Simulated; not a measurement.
# TiNbB2 (Amm2): convergence with wavefunction cutoff

Aim: find how far wavefunction cutoff must go before the results for TiNbB2 settle, at r2SCAN+U. This setting moves, with any that are tied to it; all else stays.

All numbers are computed with an electronic-structure code; they aren't measurements. Logs are shortened: lines on timing, memory, paths and dates and some standing lists are left out, and cuts for length are marked.

### 1 The crystal as given

The structure is orthorhombic, space group Amm2 (No. 38). Conventional cell: a = 3.100 Å, b = 3.297 Å, c = 8.664 Å, α = 90.00°, β = 90.00°, γ = 90.00°. Nb (site symmetry mm2) is surrounded by 7 B at 2.39 to 2.56 Å. Ti (site symmetry mm2) has 7 B at 2.38 to 2.59 Å as nearest neighbours. B (site symmetry mm2) has 2 B at 1.84 Å as nearest neighbours. B (site symmetry mm2) has 2 B at 1.84 Å as nearest neighbours.

The cell comes from a database or a generator and needn't be the stable form of this composition.

### 2 With wavefunction cutoff 200 eV

Contents of input.yaml:

```yaml
crystal:
  lattice:
    - [3.1004604, 0.0, 0.0]
    - [0.0, 1.64838668, 4.33209582]
    - [0.0, -1.64838668, 4.33209582]
  atoms:
    - { symbol: Nb, position: [0.5, 0.85360459, 0.85360459] }
    - { symbol: Ti, position: [0.0, 0.14451185, 0.14451185] }
    - { symbol: B, position: [0.0, 0.44347223, 0.44347223] }
    - { symbol: B, position: [0.5, 0.55841133, 0.55841133] }
hamiltonian:
  xc: r2scan
  pseudopotentials: { kind: paw_fr }
  hubbard:
    sites:
      - { species: Nb, l: d, u_eff: 1.0 }
      - { species: Ti, l: d, u_eff: 2.0 }
magnetization:
  noncollinear: true
  spin_orbit: true
kpoints:
  mp_grid: { grid: [7, 7, 7] }
scf:
  occupations: { method: cold, width: 0.1 }
output:
  forces: true
  stress: true
  eigenvalues: true
basis:
  ecutwfc: "200 eV"
```

Potentials or basis: built-in PAW.

Launch:

```sh
$ dft run input.yaml --threads 2 --pin off --max-ram 5632MiB --backend cpu --events-out ev --progress --plain --runs-dir out
```

Log:

```text
Warning: basis.ecutwfc = 200 eV is below the records' recommended 500 eV, and the density's cutoff is lower with it unless basis.ecutrho_ratio is high enough to keep the records' density cutoff: compare with a run at a higher cutoff
Warning: RAYON_NUM_THREADS=2 ignored (pool sized by the plan → 2); use --threads N
Nb: projections on atomic orbitals take those of the free atom [Ar 3d10] 4s2 4p6 4d4 5s1, of charge +0.00 (hamiltonian.pseudopotentials.projection_atoms); the dataset's partial waves leave at most 2.8e-8 of an orbital's norm unspanned inside its sphere
Ti: projections on atomic orbitals take those of the free atom [Ne] 3s2 3p6 3d2 4s2, of charge +0.00 (hamiltonian.pseudopotentials.projection_atoms); the dataset's partial waves leave at most 2.6e-10 of an orbital's norm unspanned inside its sphere
B: projections on atomic orbitals take those of the free atom [He] 2s2 2p1, of charge +0.00 (hamiltonian.pseudopotentials.projection_atoms); the dataset's partial waves leave at most 9.2e-14 of an orbital's norm unspanned inside its sphere
Engine: dft, aarch64-unknown-linux-gnu
Pseudopotentials: kind: paw_fr
Pseudopotential: Nb, paw_fr, valence charge 13, recommended cutoff 500 eV (meta_gga), Nb.paw#standard-fr
Pseudopotential: Ti, paw_fr, valence charge 12, recommended cutoff 500 eV (meta_gga), Ti.paw#standard-fr
Pseudopotential: B, paw_fr, valence charge 3, recommended cutoff 500 eV (meta_gga), B.paw#standard-fr
Functional definition: r2SCAN
  parameter k0 = 0.174
  parameter k1 = 0.065
  parameter a1 = 4.9479
  exchange = r2scan_x(k0 = k0, k1 = k1, a1 = a1)
  correlation = r2scan_c
non-collinear run that drives no moment, with spin-orbit: no starting moment large enough to seed its density (crystal.atoms[].spin), no starting occupations that ask for one, no magnetisation constraint and no magnetic field, so the semilocal B_xc is pinned to zero
Crystal: 4 atoms, lattice volume = 44.281 Å³
Basis set: ecut = 200 eV, 293 PW (Γ), exchange–correlation on 60×96×96 points (64 copies of the dense FFT grid, shifted against one another)
Bands: 40, of which v1, the nominal top of the filled ones, is band 31 counted from 1 (30 counted from 0)
Symmetry: 4 space group operations + 4 with time reversal
Magnetic group: BNS 38.188 (UNI 286), of the structure as read, at distance tolerance 3.5e-5 Å
k-points: 64 of 343 (time reversal used)
Projection manifold: j_resolved (fully-relativistic pseudo-atomic orbitals)
Non-local potential: Nb, projectors of the file, l = 0: 3, l = 1: 4, l = 2: 4, l = 3: 2
Non-local potential: Ti, projectors of the file, l = 0: 3, l = 1: 4, l = 2: 6, l = 3: 2
Non-local potential: B, projectors of the file, l = 0: 2, l = 1: 4, l = 2: 2
PAW form: soft (Blöchl's): semilocal exchange-correlation on the pseudo side does not see the compensation charge
PAW frozen core: Nb, regenerated for the run's functional (the file was generated under x = pbe(κ = 0.804, μ = 0.2195149727645171), c = pbe(β = 0.06672455060314922))
PAW frozen core: Ti, regenerated for the run's functional (the file was generated under x = pbe(κ = 0.804, μ = 0.2195149727645171), c = pbe(β = 0.06672455060314922))
PAW frozen core: B, regenerated for the run's functional (the file was generated under x = pbe(κ = 0.804, μ = 0.2195149727645171), c = pbe(β = 0.06672455060314922))
PAW one-centre angular grid: Nb, 590 points (default); XC on 160 Gauss nodes
[... 24 lines left out ...]
  site 1: m = (+0.0000, +0.0000, +0.0000) μB, |m| = 0.0000 μB  (R = 0.98 Å)
  site 2: m = (+0.0000, +0.0000, +0.0000) μB, |m| = 0.0000 μB  (R = 0.76 Å)
  site 3: m = (+0.0000, +0.0000, +0.0000) μB, |m| = 0.0000 μB  (R = 0.76 Å)
Free energy (F): -7366.620986 eV
Harris-Foulkes:  -7366.620986 eV  (|F-HF|=5.83e-8)
Internal energy: -7366.620496 eV  (E = F + TS)
E sigma→0 (E₀):  -7366.620823 eV
Entropy (-TS):   -0.000490 eV (-0.122 meV/atom)
Fermi energy:    15.917826 eV
--- Per-component energies (eV) ---
  E_band       = -207.730185
  E_kinetic    = 771.289351
  E_local      = -1461.128621  (includes V_loc(G=0)·N_el)
  E_nonlocal   = 136.451014
  E_hartree    = 533.817213
  E_xc         = -329.480555
  E_vxc        = -457.327355  (∫ρ·V_xc dr)
  E_hubbard    = 3.195687  (on-site DFT+U / exact-exchange correction)
  E_vhub       = 1.542027  (the Hubbard potential's part of the band-sum identity)
  E_paw        = -4296.186477  (= ΣΔE_a)
  E_vpaw       = -293.753967  (= ΣTr[D̂ρ^β])
  E_aug_tail   = 0.002619  (compensation charges beyond the density's cutoff)
  E_vtau       = 27.567848  (kinetic-family band-sum trace: ∫τ·v_τ [+ j·A + Jᵃ·Aᵃ] dr)
  E_ewald      = -2724.097957
  E_core_change = -0.482769  (= ΣΔE_core)
  E_smearing   = -0.000490  (= −TS)
  E_closure    = 0.000000  (closes the sum)
  Σ components = -7366.620986   (vs F -7366.620986, Δ=0.00e0)
--- Hubbard shell moments (per corrected site; Tr N, ν in electrons; μ in μ_B) ---
  shell 0: Tr N=4.1865  μ_S=(+0.0000, -0.0000, +0.0000)  μ_L=(+0.0000, -0.0000, +0.0000)  μ=(+0.0000, -0.0000, +0.0000)  ν=0.0209 along (-0.000, +1.000, -0.000)
  shell 1: Tr N=2.7562  μ_S=(+0.0000, -0.0000, +0.0000)  μ_L=(-0.0000, -0.0000, +0.0000)  μ=(-0.0000, -0.0000, +0.0000)  ν=0.0119 along (-0.000, +1.000, -0.000)
--- Forces (eV/Å), atoms counted from 1 ---
  atom   1  Nb     0.00000000     0.00000000     0.61664286
  atom   2  Ti    -0.00000000     0.00000000    -0.57442575
  atom   3  B     -0.00000000     0.00000000    -0.08016980
  atom   4  B      0.00000000     0.00000000     0.03798605
  max |Σ_I F_I| component: 3.34e-5 eV/Å
--- Stress (GPa, compression-positive) ---
        5.921938       0.000000       0.000000
        0.000000      -4.616726       0.000000
        0.000000       0.000000       7.268526
  P = ⅓ Tr σ = 2.8579 GPa (28.579 kbar)
--- Band table (eV; the first three rows and the last of 64) ---
  k-point 0: bands = ["-45.0442", "-45.0442", "-41.0830", "-41.0830", "-20.0937", "-20.0937", "-19.4848", "-19.4848", "-19.2924", "-19.2924", "-17.5143", "-17.5143", "-15.5257", "-15.5257", "-15.2768", "-15.2768", "3.8122", "3.8122", "9.6157", "9.6157", "13.0140", "13.0140", "13.1823", "13.1823", "13.5248", "13.5248", "13.8472", "13.8472", "16.0843", "16.0843", "16.7063", "16.7063", "17.4124", "17.4124", "18.2919", "18.2920", "18.7748", "18.7748", "18.8635", "18.8635"]
  k-point 1: bands = ["-45.0412", "-45.0411", "-41.0787", "-41.0787", "-20.0401", "-20.0395", "-19.4178", "-19.4126", "-19.2930", "-19.2928", "-17.5266", "-17.5075", "-15.5323", "-15.5069", "-15.3080", "-15.3006", "4.0879", "4.1021", "9.8461", "9.8534", "11.7109", "11.7128", "13.4027", "13.4170", "13.7455", "13.7534", "14.4234", "14.4862", "16.4238", "16.4489", "16.6246", "16.6472", "16.8351", "16.8380", "17.5481", "17.5632", "18.5257", "18.5277", "19.8592", "19.8692"]
  k-point 2: bands = ["-45.0352", "-45.0352", "-41.0689", "-41.0689", "-20.0145", "-20.0140", "-19.3982", "-19.3914", "-19.2859", "-19.2856", "-17.5571", "-17.5314", "-15.5904", "-15.5577", "-15.3166", "-15.3075", "4.7660", "4.7884", "10.0448", "10.0463", "11.1572", "11.1646", "13.3858", "13.3918", "13.4062", "13.4374", "14.5687", "14.6236", "16.2012", "16.2187", "16.4090", "16.4106", "17.2189", "17.2276", "17.4421", "17.4510", "18.1570", "18.1755", "19.7066", "19.7249"]
  k-point 63: bands = ["-45.0182", "-45.0181", "-41.0342", "-41.0342", "-19.9903", "-19.9883", "-19.3557", "-19.3504", "-19.3130", "-19.3067", "-17.5910", "-17.5744", "-15.5841", "-15.5758", "-15.4708", "-15.4461", "6.7735", "6.8073", "8.2500", "8.2810", "11.3859", "11.4259", "12.4149", "12.4396", "14.1326", "14.1860", "14.3995", "14.4199", "15.5390", "15.5967", "15.8539", "15.8910", "16.2056", "16.2322", "17.4906", "17.4965", "18.7573", "18.7788", "19.5572", "19.5839"]
Occupation matrices written to <dir>
```

occupation_matrices:

```text
# The occupation matrices of the corrected shells as a run of the program 0.0.0 ended. An entry of
[... 49 lines left out ...]
      - [[7.623296525288703e-21, -2.490276864927643e-19], [1.6940658945086007e-21, -0.0027651497764339707], [-0.002344893072425139, 2.329340604949326e-21], [2.0328790734103208e-20, -2.473336205982557e-19], [0.0, 0.0], [2.168404344971009e-18, -9.713805263723526e-5], [8.673617379884035e-19, 2.168404344971009e-19], [3.187554387107383e-17, 0.0], [-7.792703114739563e-19, 0.0022454806608373876], [0.28010135166136246, 1.912392592828511e-36]]
```

Wall time 13 s (2 threads of Arm Neoverse V2, shared host); peak memory 0.62 GiB.

Results:

| Item | Value |
| --- | --- |
| Free energy | -7366.6210 eV |
| Pressure | 2.9 GPa |
| Largest force | 0.617 eV/Å |
| Band gap on the k mesh | none (metal or under the smearing width) |

### 3 With wavefunction cutoff 250 eV

Edit input.yaml of step 2 so:

```diff
@@ -29,2 +29,2 @@
 basis:
-  ecutwfc: "200 eV"
+  ecutwfc: "250 eV"
```

Potentials or basis: built-in PAW.

Launch:

```sh
$ dft run input.yaml --threads 2 --pin off --max-ram 5632MiB --backend cpu --events-out ev --progress --plain --runs-dir out
```

Run time: 17 s. Hardware: 2 threads of Arm Neoverse V2, shared host; peak memory 0.67 GiB.

What came out:

- Free energy: -7373.6528 eV
- Pressure: 0.7 GPa
- Largest force: 0.200 eV/Å
- Band gap on the k mesh: none (metal or under the smearing width)

### 4 With wavefunction cutoff 300 eV

Edit input.yaml of step 3 so:

```diff
@@ -29,2 +29,2 @@
 basis:
-  ecutwfc: "250 eV"
+  ecutwfc: "300 eV"
```

Launch:

```sh
$ dft run input.yaml --threads 2 --pin off --max-ram 5632MiB --backend cpu --events-out ev --progress --plain --runs-dir out
```

Wall time 20 s (2 threads of Arm Neoverse V2, shared host); peak memory 0.72 GiB.

What came out:

- Free energy: -7375.0208 eV
- Pressure: -0.4 GPa
- Largest force: 0.088 eV/Å
- Band gap on the k mesh: none (metal or under the smearing width)

### 5 With wavefunction cutoff 350 eV

Edit input.yaml of step 4 so:

```diff
@@ -29,2 +29,2 @@
 basis:
-  ecutwfc: "300 eV"
+  ecutwfc: "350 eV"
```

Launch:

```sh
$ dft run input.yaml --threads 2 --pin off --max-ram 5632MiB --backend cpu --events-out ev --progress --plain --runs-dir out
```

Wall time 23 s (2 threads of Arm Neoverse V2, shared host); peak memory 0.8 GiB.

What came out:

```yaml
Free_energy: -7375.2242 eV
Pressure: -0.5 GPa
Largest_force: 0.120 eV/Å
Band_gap_on_the_k_mesh: none (metal or under the smearing width)
```

### 6 With wavefunction cutoff 400 eV

Edit input.yaml of step 5 so:

```diff
@@ -29,2 +29,2 @@
 basis:
-  ecutwfc: "350 eV"
+  ecutwfc: "400 eV"
```

Potentials or basis: built-in PAW.

Launch:

```sh
$ dft run input.yaml --threads 2 --pin off --max-ram 5632MiB --backend cpu --events-out ev --progress --plain --runs-dir out
```

Wall time 29 s (2 threads of Arm Neoverse V2, shared host); peak memory 0.89 GiB.

It converged, with:

| Quantity | Value |
| --- | --- |
| Free energy | -7375.2540 eV |
| Pressure | -0.5 GPa |
| Largest force | 0.120 eV/Å |
| Band gap on the k mesh | none (metal or under the smearing width) |

### 7 With wavefunction cutoff 450 eV

Edit input.yaml of step 6 so:

```diff
@@ -29,2 +29,2 @@
 basis:
-  ecutwfc: "400 eV"
+  ecutwfc: "450 eV"
```

Launch:

```sh
$ dft run input.yaml --threads 2 --pin off --max-ram 5632MiB --backend cpu --events-out ev --progress --plain --runs-dir out
```

It took 32 s on 2 threads of Arm Neoverse V2, shared host; peak memory 0.99 GiB.

It converged, with:

| Item | Value |
| --- | --- |
| Free energy | -7375.2616 eV |
| Pressure | -0.5 GPa |
| Largest force | 0.119 eV/Å |
| Band gap on the k mesh | none (metal or under the smearing width) |

### 8 With wavefunction cutoff 500 eV

Edit input.yaml of step 7 so:

```diff
@@ -29,2 +29,2 @@
 basis:
-  ecutwfc: "450 eV"
+  ecutwfc: "500 eV"
```

Launch:

```sh
$ dft run input.yaml --threads 2 --pin off --max-ram 5632MiB --backend cpu --events-out ev --progress --plain --runs-dir out
```

It took 36 s on 2 threads of Arm Neoverse V2, shared host; peak memory 1 GiB.

The run converged. Its results:

```yaml
Free_energy: -7375.2656 eV
Pressure: -0.4 GPa
Largest_force: 0.119 eV/Å
Band_gap_on_the_k_mesh: none (metal or under the smearing width)
```

### 9 With wavefunction cutoff 600 eV

Edit input.yaml of step 8 so:

```diff
@@ -29,2 +29,2 @@
 basis:
-  ecutwfc: "500 eV"
+  ecutwfc: "600 eV"
```

Potentials or basis: built-in PAW.

Launch:

```sh
$ dft run input.yaml --threads 2 --pin off --max-ram 5632MiB --backend cpu --events-out ev --progress --plain --runs-dir out
```

Run time: 43 s. Hardware: 2 threads of Arm Neoverse V2, shared host; peak memory 1.2 GiB.

Results (log left out):

```yaml
Free_energy: -7375.2704 eV
Pressure: -0.4 GPa
Largest_force: 0.119 eV/Å
Band_gap_on_the_k_mesh: none (metal or under the smearing width)
```

### 10 With wavefunction cutoff 800 eV

Edit input.yaml of step 9 so:

```diff
@@ -29,2 +29,2 @@
 basis:
-  ecutwfc: "600 eV"
+  ecutwfc: "800 eV"
```

Launch:

```sh
$ dft run input.yaml --threads 2 --pin off --max-ram 5632MiB --backend cpu --events-out ev --progress --plain --runs-dir out
```

It took 60 s on 2 threads of Arm Neoverse V2, shared host; peak memory 1.6 GiB.

The run converged. Its results:

| Quantity | Value |
| --- | --- |
| Free energy | -7375.2743 eV |
| Pressure | -0.4 GPa |
| Largest force | 0.119 eV/Å |
| Band gap on the k mesh | none (metal or under the smearing width) |

### 11 The series at a glance

```csv
wavefunction cutoff,"energy less the tightest run, at zero smearing (meV/atom)",pressure (GPa),largest force (eV/Å),SCF cycles,CPU time (s),peak memory (GiB)
200 eV,2163.24,2.86,0.617,9,26,0.62
250 eV,405.39,0.68,0.200,9,34,0.67
300 eV,63.38,-0.37,0.088,9,40,0.72
350 eV,12.53,-0.49,0.120,9,46,0.8
400 eV,5.06,-0.46,0.120,9,57,0.89
450 eV,3.16,-0.45,0.119,9,64,0.99
500 eV,2.18,-0.43,0.119,9,71,1
600 eV,0.98,-0.42,0.119,9,85,1.2
800 eV,0.00,-0.44,0.119,9,120,1.6
```

Against the tightest run, the energy stays within 1 meV/atom from 600 eV on; the pressure stays within 0.1 GPa from 300 eV on; the largest force stays within 0.005 eV/Å from 350 eV on. The tightest run that finished is the yardstick and may itself not be fully converged.

Caveats: U without spin polarisation on a metal has little footing; the PAW data sets come from PBE, with cores solved anew for the run's functional, which leaves a small shift of forces and pressure; the U is typed as a test and isn't derived for this compound.
